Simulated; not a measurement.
# LiAs (triplet): a spread of methods, bases and active spaces at distance As1–Li2 = 2.884 Å

Aim: run LiAs (triplet) at one geometry under a spread of methods, basis sets, frozen cores, active spaces and options, and see what each costs and gives.

Computed with an electronic-structure code, Gaussian basis. Level: the settings change from run to run.

## (1) The geometry

The geometry derives from a PBE0/def2-TZVP stationary point (not a proven minimum). One bond is set to the value named and the two fragments are kept rigid. No spin-orbit coupling is included. 

2 atoms, charge 0, spin multiplicity 3.

Atoms are counted from 1 here; the program's logs count them from 0.

Bond lengths: As1–Li2 2.884 Å.

## (2) CASSCF(8,5)/cc-pVDZ

The input, in.yaml:

```yaml
crystal:
  periodic: [false, false, false]
  atoms:
    - {symbol: As, position_ang: [0.000000, 0.000000, 0.000000]}
    - {symbol: Li, position_ang: [0.000000, 0.000000, 2.884000]}
basis:
  gaussian: {orbitals: cc-pVDZ}
magnetization: {spin_polarized: false, initial_magnetization: 2}
correlation: {active_space: {window: {electrons: 8, orbitals: 5}}}
output: {forces: true}
```

Command:

```console
dft run in.yaml --threads 1 --pin off --events-out ev --progress --plain --max-ram 2393MiB
```

What it wrote:

```text
Functional definition: HF
  name "HF"
  cite "Fock, Z. Phys. 61, 126 (1930) doi:10.1007/BF01340294"
  parent pbe
  exchange = exact_x
  correlation = 0
459 factors; integrals over basis functions are off by at most 4.2e-4 eV
mean field evaluation 1: about -60997.0342 eV, gradient 5.1e0 eV
mean field evaluation 2: about -60997.0385 eV, gradient 5.1e0 eV
mean field evaluation 4: about -60997.2063 eV, gradient 7.7e-1 eV
mean field evaluation 8: about -60997.2111 eV, gradient 1.4e-3 eV
mean field evaluation 16: about -60996.3088 eV, gradient 5.5e-4 eV
mean field evaluation 32: about -60996.3096 eV, gradient 6.1e-3 eV
mean field -60997.21106018 eV, -2241.6061610670 hartree, gradient 6.7e-6 eV, S^2 2.000000; 7 other end points of the search recorded, 0 dependent functions left out
reference -60997.21106018 eV, -2241.6061610670 hartree; 19, 17 occupied and 22, 24 virtual orbitals, 459 factors
state -60997.21106018 eV, -2241.6061610670 hartree
the calculation of the forces begins
Total energy: -60997.21106018 eV, -2241.6061610670 hartree
Atom 0 at     0.000000     0.000000     0.000000 Å, force    -0.000000    -0.000000     1.117946 eV/Å
Atom 1 at     0.000000     0.000000     2.884000 Å, force     0.000000     0.000000    -1.117946 eV/Å
Dipole moment:    -0.000000    -0.000000     1.644671 e Å
```

Run time: 4.4 s. Hardware: 1 thread of Arm Neoverse V1, shared host.

From the report: 25 determinants; active occupations 2.00, 2.00, 2.00, 1.00, 1.00. With so small a space the active step adds no correlation: the energy is the mean field's.

## (3) MRCISD+Q(relaxed)(2,6)/cc-pVDZ

Changes to in.yaml since step 2:

```diff
@@ -8,3 +8,3 @@
 magnetization: {spin_polarized: false, initial_magnetization: 2}
-correlation: {active_space: {window: {electrons: 8, orbitals: 5}}}
-output: {forces: true}
+correlation: {method: fic_mrcisd_q_relaxed, electrons: outside_noble_gas, active_space: {window: {electrons: 2, orbitals: 6}}}
+scf: {lower_state_search: light}
```

Same command.

What it wrote, cut to the lines that bear on the results:

```text
Functional definition: HF
  name "HF"
  cite "Fock, Z. Phys. 61, 126 (1930) doi:10.1007/BF01340294"
  parent pbe
[...]
459 factors; integrals over basis functions are off by at most 4.2e-4 eV
[...]
mean field -60997.21106018 eV, -2241.6061610670 hartree, gradient 6.7e-6 eV, S^2 2.000000; 7 other end points of the search recorded, 0 dependent functions left out
reference -60997.21106018 eV, -2241.6061610670 hartree; 19, 17 occupied and 22, 24 virtual orbitals, 459 factors
state -60997.34198224 eV, -2241.6109723640 hartree
contracted CI cycle   1: correlation 0.00000000 eV, 0.0000000000 hartree, residual 9.67e0 eV
contracted CI cycle   2: correlation -2.28674099 eV, -0.0840361815 hartree, residual 1.99e0 eV
contracted CI cycle   3: correlation -2.40070175 eV, -0.0882241622 hartree, residual 5.80e-1 eV
contracted CI cycle   4: correlation -2.41388294 eV, -0.0887085619 hartree, residual 2.29e-1 eV
contracted CI cycle   5: correlation -2.41606652 eV, -0.0887888070 hartree, residual 1.02e-1 eV
contracted CI cycle   6: correlation -2.41644462 eV, -0.0888027019 hartree, residual 3.81e-2 eV
contracted CI cycle   7: correlation -2.41649780 eV, -0.0888046564 hartree, residual 1.42e-2 eV
contracted CI cycle   8: correlation -2.41650515 eV, -0.0888049263 hartree, residual 5.46e-3 eV
contracted CI cycle   9: correlation -2.41650624 eV, -0.0888049665 hartree, residual 1.97e-3 eV
contracted CI cycle  10: correlation -2.41650640 eV, -0.0888049722 hartree, residual 8.20e-4 eV
contracted CI cycle  11: correlation -2.41650643 eV, -0.0888049732 hartree, residual 4.11e-4 eV
state -60997.34198224 eV, -2241.6109723640 hartree; corrected -60999.95585523 eV, -2241.7070304248 hartree
Total energy: -60999.95585523 eV, -2241.7070304248 hartree
```

Run time: 4.4 s. Hardware: 1 thread of Arm Neoverse V1, shared host.

From the report: 10 determinants; active occupations 1.00, 1.00, 0.00, 0.00, 0.00, 0.00.

## (4) HF/def2-mTZVP

The input, in.yaml:

```yaml
crystal:
  periodic: [false, false, false]
  atoms:
    - {symbol: As, position_ang: [0.000000, 0.000000, 0.000000]}
    - {symbol: Li, position_ang: [0.000000, 0.000000, 2.884000]}
basis:
  gaussian: {orbitals: def2-mTZVP}
magnetization: {spin_polarized: false, initial_magnetization: 2}
hamiltonian: {xc: hf}
output: {forces: true, orbitals: {seedname: orbitals}}
```

Launched as before.

What it wrote, cut to the lines that bear on the results:

```text
Functional definition: HF
  name "HF"
  cite "Fock, Z. Phys. 61, 126 (1930) doi:10.1007/BF01340294"
  parent pbe
[...]
474 factors; integrals over basis functions are off by at most 1.2e-4 eV
[...]
mean field -60997.89660054 eV, -2241.6313542106 hartree, gradient 2.5e-5 eV, S^2 2.000000; 1 other end points of the search recorded, 0 dependent functions left out
[...]
reference -60997.89660054 eV, -2241.6313542106 hartree; 19, 17 occupied and 25, 27 virtual orbitals, 474 factors
Total energy: -60997.89660054 eV, -2241.6313542106 hartree
Atom 0 at     0.000000     0.000000     0.000000 Å, force     0.000000    -0.000000     1.087480 eV/Å
Atom 1 at     0.000000     0.000000     2.884000 Å, force    -0.000000    -0.000000    -1.087480 eV/Å
Dipole moment:    -0.000000     0.000000     1.712502 e Å
```

It took 0.66 s on 1 thread of Arm Neoverse V1, shared host.

## (5) MP2 on ROHF/6-31G

The input, in.yaml:

```yaml
crystal:
  periodic: [false, false, false]
  atoms:
    - {symbol: As, position_ang: [0.000000, 0.000000, 0.000000]}
    - {symbol: Li, position_ang: [0.000000, 0.000000, 2.884000]}
basis:
  gaussian: {orbitals: 6-31G}
magnetization: {spin_polarized: false, initial_magnetization: 2}
correlation: {method: mp2, electrons: valence}
```

Same command.

What it wrote, cut to the lines that bear on the results:

```text
Functional definition: HF
  name "HF"
  cite "Fock, Z. Phys. 61, 126 (1930) doi:10.1007/BF01340294"
  parent pbe
[...]
376 factors; integrals over basis functions are off by at most 3.1e-4 eV
[...]
mean field -60988.77745802 eV, -2241.2962319040 hartree, gradient 2.8e-6 eV, S^2 2.000000; 9 other end points of the search recorded, 0 dependent functions left out
[...]
9 core orbitals not correlated: weight in the atoms' cores, before any rotation towards them, 1.000 or more for the frozen orbitals, at most 0.000 for the correlated occupied ones
reference -60988.77745802 eV, -2241.2962319040 hartree; 10, 8 occupied and 19, 21 virtual orbitals, 376 factors
second order -4.84031115 eV of doubles, -0.03002708 eV of singles
Total energy: -60993.64779624 eV, -2241.4752135325 hartree
```

Wall time 1.7 s (1 thread of Arm Neoverse V1, shared host).

## (6) BCCD(T) on UHF/cc-pVTZ-DK

The input, in.yaml:

```yaml
crystal:
  periodic: [false, false, false]
  atoms:
    - {symbol: As, position_ang: [0.000000, 0.000000, 0.000000]}
    - {symbol: Li, position_ang: [0.000000, 0.000000, 2.884000]}
basis:
  gaussian: {orbitals: cc-pVTZ-DK}
magnetization: {spin_polarized: true, initial_magnetization: 2}
correlation: {method: bccd_t, electrons: outside_noble_gas}
```

Same command.

What it wrote, cut to the lines that bear on the results:

```text
Functional definition: HF
  name "HF"
  cite "Fock, Z. Phys. 61, 126 (1930) doi:10.1007/BF01340294"
  parent pbe
[...]
467 factors; integrals over basis functions are off by at most 1.3e-3 eV
[...]
mean field -61673.96612900 eV, -2266.4764511252 hartree, gradient 2.3e-6 eV, S^2 2.158225; 19 other end points of the search recorded, 0 dependent functions left out
determinant -61673.96612900 eV, -2266.4764511252 hartree, with singles and doubles -61677.10812219 eV, -2266.5919172449 hartree
determinant -61673.07274090 eV, -2266.4436197181 hartree, with singles and doubles -61676.23637391 eV, -2266.5598810866 hartree
determinant -61672.55132635 eV, -2266.4244580868 hartree, with singles and doubles -61675.57396695 eV, -2266.5355380799 hartree
determinant -61672.43448028 eV, -2266.4201640726 hartree, with singles and doubles -61674.91399005 eV, -2266.5112843762 hartree
[...]
determinant -61673.96612900 eV, -2266.4764511252 hartree, with singles and doubles -61677.09278787 eV, -2266.5913537191 hartree
determinant -61673.07274090 eV, -2266.4436197181 hartree, with singles and doubles -61676.22563547 eV, -2266.5594864562 hartree
determinant -61672.55132635 eV, -2266.4244580868 hartree, with singles and doubles -61675.57941236 eV, -2266.5357381949 hartree
15 core orbitals not correlated: weight in the atoms' cores, before any rotation towards them, 1.000 or more for the frozen orbitals, at most 0.000 for the correlated occupied ones
reference -61673.96612900 eV, -2266.4764511252 hartree; 4, 2 occupied and 54, 56 virtual orbitals, 467 factors
second order -2.59925714 eV of doubles, -0.00000000 eV of singles
cycle   1  -3.12979705 eV  change   -3.1e-3 eV  update   1.2e-2
[...]
cycle  12  -3.12373182 eV  change   -1.6e-6 eV  update   4.7e-6
perturbative correction -0.13582119 eV, -0.0049913366 hartree
Total energy: -61677.22568201 eV, -2266.5962374889 hartree
Relativity: scalar
```

Wall time 18 s (1 thread of Arm Neoverse V1, shared host).

From the report: ⟨S²⟩ of the determinant 2.158 (pure triplet: 2.00); correlation -3.2596 eV; largest double amplitude 0.04.

## (7) HF/6-31G*

The input, in.yaml:

```yaml
crystal:
  periodic: [false, false, false]
  atoms:
    - {symbol: As, position_ang: [0.000000, 0.000000, 0.000000]}
    - {symbol: Li, position_ang: [0.000000, 0.000000, 2.884000]}
basis:
  gaussian: {orbitals: "6-31G*"}
magnetization: {spin_polarized: false, initial_magnetization: 2}
hamiltonian: {xc: hf}
output: {orbitals: {seedname: orbitals}}
```

Launched as before.

What it wrote:

```text
Functional definition: HF
  name "HF"
  cite "Fock, Z. Phys. 61, 126 (1930) doi:10.1007/BF01340294"
  parent pbe
  exchange = exact_x
  correlation = 0
472 factors; integrals over basis functions are off by at most 8.9e-4 eV
mean field evaluation 1: about -60989.8669 eV, gradient 5.7e0 eV
mean field evaluation 2: about -60989.8775 eV, gradient 5.7e0 eV
mean field evaluation 4: about -60990.0619 eV, gradient 1.0e0 eV
mean field evaluation 8: about -60990.0668 eV, gradient 1.3e-3 eV
mean field evaluation 16: about -60989.7419 eV, gradient 1.1e0 eV
mean field evaluation 32: about -60989.5769 eV, gradient 2.2e0 eV
mean field -60990.06675620 eV, -2241.3436127382 hartree, gradient 2.1e-5 eV, S^2 2.000000; 2 other end points of the search recorded, 0 dependent functions left out
reference -60990.06675620 eV, -2241.3436127382 hartree; 19, 17 occupied and 31, 33 virtual orbitals, 472 factors
Total energy: -60990.06675620 eV, -2241.3436127382 hartree
```

It took 0.75 s on 1 thread of Arm Neoverse V1, shared host.

## (8) CISD/def2-TZVP

The input, in.yaml:

```yaml
crystal:
  periodic: [false, false, false]
  atoms:
    - {symbol: As, position_ang: [0.000000, 0.000000, 0.000000]}
    - {symbol: Li, position_ang: [0.000000, 0.000000, 2.884000]}
basis:
  gaussian: {orbitals: def2-TZVP}
magnetization: {spin_polarized: false, initial_magnetization: 2}
correlation: {active_space: {ras: {orbitals: [8, 2, 43], electrons: 18, max_holes: 2, max_particles: 2}, fixed_orbitals: true}}
output: {forces: true}
```

Same command.

What it wrote, cut to the lines that bear on the results:

```text
Functional definition: HF
  name "HF"
  cite "Fock, Z. Phys. 61, 126 (1930) doi:10.1007/BF01340294"
  parent pbe
[...]
470 factors; integrals over basis functions are off by at most 6.0e-4 eV
[...]
mean field -60997.98017470 eV, -2241.6344255044 hartree, gradient 2.3e-6 eV, S^2 2.000000; 7 other end points of the search recorded, 0 dependent functions left out
reference -60997.98017470 eV, -2241.6344255044 hartree; 19, 17 occupied and 43, 45 virtual orbitals, 470 factors
state -61004.85946834 eV, -2241.8872348825 hartree
[...]
Total energy: -61004.85946834 eV, -2241.8872348825 hartree
Atom 0 at     0.000000     0.000000     0.000000 Å, force     0.000000    -0.000000     1.126012 eV/Å
Atom 1 at     0.000000     0.000000     2.884000 Å, force     0.000000    -0.000000    -1.126012 eV/Å
Dipole moment:    -0.000000     0.000000     1.648071 e Å
```

It took 43 s on 1 thread of Arm Neoverse V1, shared host; peak memory 0.32 GiB.

From the report: 253,236 determinants.

## (9) CISD/cc-pVTZ

The input, in.yaml:

```yaml
crystal:
  periodic: [false, false, false]
  atoms:
    - {symbol: As, position_ang: [0.000000, 0.000000, 0.000000]}
    - {symbol: Li, position_ang: [0.000000, 0.000000, 2.884000]}
basis:
  gaussian: {orbitals: cc-pVTZ}
magnetization: {spin_polarized: false, initial_magnetization: 2}
correlation: {active_space: {ras: {orbitals: [8, 2, 54], electrons: 18, max_holes: 2, max_particles: 2}, fixed_orbitals: true}}
output: {forces: true}
```

Same command.

What it wrote, cut to the lines that bear on the results:

```text
Functional definition: HF
  name "HF"
  cite "Fock, Z. Phys. 61, 126 (1930) doi:10.1007/BF01340294"
  parent pbe
[...]
446 factors; integrals over basis functions are off by at most 1.5e-3 eV
[...]
mean field -60999.18715211 eV, -2241.6787811061 hartree, gradient 1.6e-6 eV, S^2 2.000000; 7 other end points of the search recorded, 0 dependent functions left out
reference -60999.18715211 eV, -2241.6787811061 hartree; 19, 17 occupied and 54, 56 virtual orbitals, 446 factors
state -61004.30840668 eV, -2241.8669837403 hartree
[...]
Total energy: -61004.30840668 eV, -2241.8669837403 hartree
Atom 0 at     0.000000     0.000000     0.000000 Å, force    -0.000000    -0.000000     1.140155 eV/Å
Atom 1 at     0.000000     0.000000     2.884000 Å, force     0.000000     0.000000    -1.140155 eV/Å
Dipole moment:     0.000000    -0.000000     1.655691 e Å
```

Run time: 84 s. Hardware: 1 thread of Arm Neoverse V1, shared host; peak memory 0.59 GiB.

From the report: 397,312 determinants.

## (10) The runs in one table

Where basis and cores are those of an earlier FCI/cc-pVDZ run (-60999.9456 eV), and the state is the same kind, the miss against it is given.

```csv
level,correlated,functions,energy (eV),from FCI (meV),time
"CASSCF(8,5)/cc-pVDZ",,41,-60997.2111,2734.6,4.4 s
"MRCISD+Q(relaxed)(2,6)/cc-pVDZ",outside noble gas,41,-60999.9559,-10.2,4.4 s
HF/def2-mTZVP,,44,-60997.8966,,0.66 s
MP2 on ROHF/6-31G,valence,38,-60993.6478,,1.7 s
BCCD(T) on UHF/cc-pVTZ-DK,outside noble gas,73,-61677.2257,,18 s
HF/6-31G*,,50,-60990.0668,,0.75 s
CISD/def2-TZVP,valence,62,-61004.8595,,43 s
CISD/cc-pVTZ,valence,73,-61004.3084,,84 s
```

## (11) Outcome

| quantity | value |
| --- | --- |
| runs | 8 |
| quickest | HF/def2-mTZVP, 0.66 s |
| slowest | CISD/cc-pVTZ, 84 s |
| nearest to FCI | MRCISD+Q(relaxed)(2,6)/cc-pVDZ (-10.2 meV) |

What this shows: Total energies in different bases or with other cores can't be set against each other. CISD/cc-pVTZ took 127 times as long as HF/def2-mTZVP. Among the comparable runs the misses span -10 to +2735 meV.
